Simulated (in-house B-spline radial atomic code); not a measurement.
# C³⁺: a fraction of an electron removed from 2s

The exact energy is linear between whole electron numbers. How far does B97-1 stray from that for C³⁺, with charge removed from 2s step by step?

Program: in-house B-spline radial atomic code version 1. Level of theory: scalar-relativistic (spin-free one-electron X2C) B97-1, spin-polarised, spherical fractional occupations, Fermi nucleus, basis-set limit. These are calculated values, not measurements, unless marked.

## Step 1: The atom as given

* element: carbon (Z = 6)
* charge: +3
* electrons: 3
* configuration: [He] 2s1
* Hamiltonian: scalar-relativistic (X2C)
* nucleus: Fermi, rms radius 2.470 fm

The outer shells:

[He] 2s1
```
[He] core
2s [↑ ]
```

Where spins are not typed, each open shell is filled with up spins first.

## Step 2: The start, at fraction 0

Settings of the run:

```ini
Z = 6
electrons = 3.0
configuration = [He] 2s1
hamiltonian = x2c
method = b97_1
spin_polarised = True
nucleus = fermi
rms_radius = 2.4702
mass_number = 12
atomic_mass = 12.0
speed_of_light = 137.035999084
```

## Step 3: 0.11 electron removed from 2s

The settings differ from step 2 so:

```diff
@@ -1,4 +1,4 @@
 Z = 6
-electrons = 3.0
-configuration = [He] 2s1
+electrons = 2.89
+configuration = [He] 2s0.89
 hamiltonian = x2c
```

## Step 4: 0.15 electron removed from 2s

The settings differ from step 3 so:

```diff
@@ -1,4 +1,4 @@
 Z = 6
-electrons = 2.89
-configuration = [He] 2s0.89
+electrons = 2.85
+configuration = [He] 2s0.85
 hamiltonian = x2c
```

## Step 5: 0.31 electron removed from 2s

The settings differ from step 4 so:

```diff
@@ -1,4 +1,4 @@
 Z = 6
-electrons = 2.85
-configuration = [He] 2s0.85
+electrons = 2.69
+configuration = [He] 2s0.69
 hamiltonian = x2c
```

## Step 6: 0.42 electron removed from 2s

The settings differ from step 5 so:

```diff
@@ -1,4 +1,4 @@
 Z = 6
-electrons = 2.69
-configuration = [He] 2s0.69
+electrons = 2.58
+configuration = [He] 2s0.58
 hamiltonian = x2c
```

## Step 7: 0.5 electron removed from 2s

The settings differ from step 6 so:

```diff
@@ -1,4 +1,4 @@
 Z = 6
-electrons = 2.58
-configuration = [He] 2s0.58
+electrons = 2.5
+configuration = [He] 2s0.5
 hamiltonian = x2c
```

## Step 8: 0.61 electron removed from 2s

The settings differ from step 7 so:

```diff
@@ -1,4 +1,4 @@
 Z = 6
-electrons = 2.5
-configuration = [He] 2s0.5
+electrons = 2.39
+configuration = [He] 2s0.39
 hamiltonian = x2c
```

## Step 9: 0.74 electron removed from 2s

The settings differ from step 8 so:

```diff
@@ -1,4 +1,4 @@
 Z = 6
-electrons = 2.39
-configuration = [He] 2s0.39
+electrons = 2.26
+configuration = [He] 2s0.26
 hamiltonian = x2c
```

## Step 10: 0.76 electron removed from 2s

The settings differ from step 9 so:

```diff
@@ -1,4 +1,4 @@
 Z = 6
-electrons = 2.26
-configuration = [He] 2s0.26
+electrons = 2.24
+configuration = [He] 2s0.24
 hamiltonian = x2c
```

## Step 11: 0.9 electron removed from 2s

The settings differ from step 10 so:

```diff
@@ -1,4 +1,4 @@
 Z = 6
-electrons = 2.24
-configuration = [He] 2s0.24
+electrons = 2.1
+configuration = [He] 2s0.1
 hamiltonian = x2c
```

## Step 12: 1 electron removed from 2s

The settings differ from step 11 so:

```diff
@@ -1,4 +1,4 @@
 Z = 6
-electrons = 2.1
-configuration = [He] 2s0.1
+electrons = 2.0
+configuration = 1s2
 hamiltonian = x2c
```

**Question.** How does the energy change with the fraction, and which way and how far does it bend from the straight line between the ends?

The runs gave:

| fraction | energy change (eV) | less the straight line (eV) | level 2s up (eV) | sum of <r²> (bohr²) |
| --- | --- | --- | --- | --- |
| 0 | 0.0000 | 0.0000 | -59.090 | 2.0913 |
| 0.11 | 6.5732 | -0.5437 | -60.420 | 1.8688 |
| 0.15 | 8.9996 | -0.7054 | -60.896 | 1.7889 |
| 0.31 | 18.8931 | -1.1639 | -62.759 | 1.4746 |
| 0.42 | 25.8647 | -1.3093 | -63.989 | 1.2629 |
| 0.5 | 31.0185 | -1.3315 | -64.851 | 1.1110 |
| 0.61 | 38.2150 | -1.2519 | -65.985 | 0.90455 |
| 0.74 | 46.8757 | -1.0022 | -67.243 | 0.66370 |
| 0.76 | 48.2225 | -0.9495 | -67.430 | 0.62690 |
| 0.9 | 57.7566 | -0.4733 | -68.827 | 0.37123 |
| 1 | 64.6999 | 0.0000 | empty | 0.19286 |

From fraction 0 to 1 the energy changes by 64.700 eV. It sags under the straight line by up to 1.33 eV (at 0.5); exact theory is straight between whole electron numbers, so this convex bend is an error (delocalisation) that favours fractional charges. Slater's transition state, the slope from the orbital energy at fraction 0.5 (Janak's theorem), gives 64.851 eV for the whole step. The tabulated ionisation energy is 64.4935 ± 0.00019 eV (measured; NIST Atomic Spectra Database), so the whole step is off by +0.21 eV, and minus the highest level at fraction 0 (59.090 eV) by -5.40 eV.

**Sources of the measured values.**

From NIST Atomic Spectra Database: ionisation energy of C³⁺ 64.4935 eV.

Time and hardware: 11 timed runs behind this needed 0.06 to 0.18 s of wall time each (median 0.06 s), on one thread (processor not recorded).
